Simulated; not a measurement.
# TiO2: a test of stability by relaxation

This session takes TiO2 and sets out to relax the cell and disturb the structure and relax it again.

Computed with an electronic-structure code (DFT PBE, scalar-relativistic, plane waves, PAW, unless a step's input says otherwise).

**What was measured.**

From “Phonon quarticity induced by changes in phonon-tracked hybridization during lattice expansion and its stabilization of rutile TiO2”, 2015, arxiv:1502.04667, for a powder of TiO2 at 300 K: lattice constant a 4.592 Å; lattice constant c 2.958 Å.

How close the calculation comes is told below.

## (1) Starting point

It takes space group P4_2/mnm (No. 136, tetragonal). Conventional cell: a = 4.594 Å, b = 4.594 Å, c = 2.959 Å, α = 90.00°, β = 90.00°, γ = 90.00°. Around Ti (site symmetry mmm) lie 6 O at 1.94 to 1.99 Å. O (site symmetry m2m) is surrounded by 3 Ti at 1.94 to 1.99 Å.

As a file:

```
Ti O
1.0
     4.59400    0.00000    0.00000
     0.00000    4.59400    0.00000
     0.00000    0.00000    2.95900
Ti O
2 4
Direct
  0.00000 0.00000 0.00000
  0.50000 0.50000 0.50000
  0.30600 0.30600 0.00000
  0.19400 0.80600 0.50000
  0.69400 0.69400 0.00000
  0.80600 0.19400 0.50000
```

Source of the structure: the Crystallography Open Database.

## (2) Quick check of gap, pressure and forces

input.yaml reads:

```yaml
crystal:
  lattice:
    - [4.594, 0.0, 0.0]
    - [0.0, 4.594, 0.0]
    - [0.0, 0.0, 2.959]
  atoms:
    - { symbol: Ti, position: [0.0, 0.0, 0.0], spin: 1.0 }
    - { symbol: Ti, position: [0.5, 0.5, 0.5], spin: 1.0 }
    - { symbol: O, position: [0.306, 0.306, 0.0] }
    - { symbol: O, position: [0.194, 0.806, 0.5] }
    - { symbol: O, position: [0.694, 0.694, 0.0] }
    - { symbol: O, position: [0.806, 0.194, 0.5] }
basis:
  ecutwfc: 420
kpoints:
  mp_grid: { grid: [4, 4, 6] }
hamiltonian:
  xc: pbe
scf:
  occupations: { method: gaussian, width: 0.1 }
  lower_state_search: "off"
output:
  forces: true
  stress: true
  eigenvalues: true
  populations: true
magnetization:
  spin_polarized: true
```

The run is started by

```console
$ dft run input.yaml --threads 1 --pin off --max-ram 2560MiB --backend cpu --events-out ev --progress --plain --runs-dir out
```

The program printed, cut to the lines that bear on the results:

```text
Warning: RAYON_NUM_THREADS=1 ignored (pool sized by the plan → 1); use --threads N
[...]
Pseudopotentials: kind: paw
Pseudopotential: Ti, paw, valence charge 12, recommended cutoff 420 eV (normal), Ti.paw
Pseudopotential: O, paw, valence charge 6, recommended cutoff 420 eV (normal), O.paw
Functional definition: PBE
[...]
Crystal: 6 atoms, lattice volume = 62.449 Å³
Basis set: ecut = 420 eV, 1217 PW (Γ), exchange–correlation on 64×64×40 points (8 copies of the dense FFT grid, shifted against one another)
Bands: 31, of which v1, the nominal top of the filled ones, is band 24 counted from 1 (23 counted from 0)
Symmetry: 16 space group operations
Space group: P42/mnm (ITA 136), of the structure as read, at distance tolerance 4.0e-5 Å
Magnetic group: BNS 136.495 (UNI 1155), of the structure as read, at distance tolerance 4.0e-5 Å
k-points: 24 of 96
[...]
WARN: the starting moments were not kept: the SCF closed with an absolute magnetisation of 7.1e-6 μB, where they sum to 2 μB in size (2 sites). That is at most 0.1 of that sum. Measured as dr2_m measures the in/out step, that magnetisation stands 7.5e-12 eV from none, at or under the [...]
--- Forces (eV/Å), atoms counted from 1 ---
  atom   1  Ti     0.00000000    -0.00000000     0.00000000
  atom   2  Ti     0.00000000     0.00000000     0.00000000
  atom   3  O     -0.16482994    -0.16482994     0.00000000
  atom   4  O      0.16482994    -0.16482994     0.00000000
  atom   5  O      0.16482994     0.16482994     0.00000000
  atom   6  O     -0.16482994     0.16482994     0.00000000
[...]
--- Stress (GPa, compression-positive) ---
        5.683853       0.000000       0.000000
        0.000000       5.683853       0.000000
        0.000000       0.000000       4.881059
  P = ⅓ Tr σ = 5.4163 GPa (54.163 kbar)
--- Band table (eV; the first three rows and the last of 48) ---
[...]
--- Löwdin populations: 6 sites ---
  site symbol       q [e]    m [muB]
     0     Ti     10.6317    -0.0000
     1     Ti     10.6317    -0.0000
     2      O      6.6448     0.0000
     3      O      6.6448     0.0000
     4      O      6.6448     0.0000
     5      O      6.6448     0.0000
  spilling = 0.003277 (of n_electrons = 48.000000)
```

Run time: 5.8 s. Hardware: 1 thread of Intel Xeon 6975P-C (Granite Rapids), shared host; peak memory 0.4 GiB.

Site by site:

| atom | Löwdin electrons |
| --- | --- |
| Ti1 | 10.63 |
| Ti2 | 10.63 |
| O3 | 6.64 |
| O4 | 6.64 |
| O5 | 6.64 |
| O6 | 6.64 |

The Löwdin counts miss 0.16 of the 48 electrons, which the atomic orbitals do not span, so they are no charges.

Read-out: pressure 5.4 GPa, largest force 0.23 eV/Å, gap on this mesh 1.93 eV. The gap decides the next run's mesh: 6×6×10 points and a smearing of 0.02 eV.

(Part 1 of 4 ends here.)
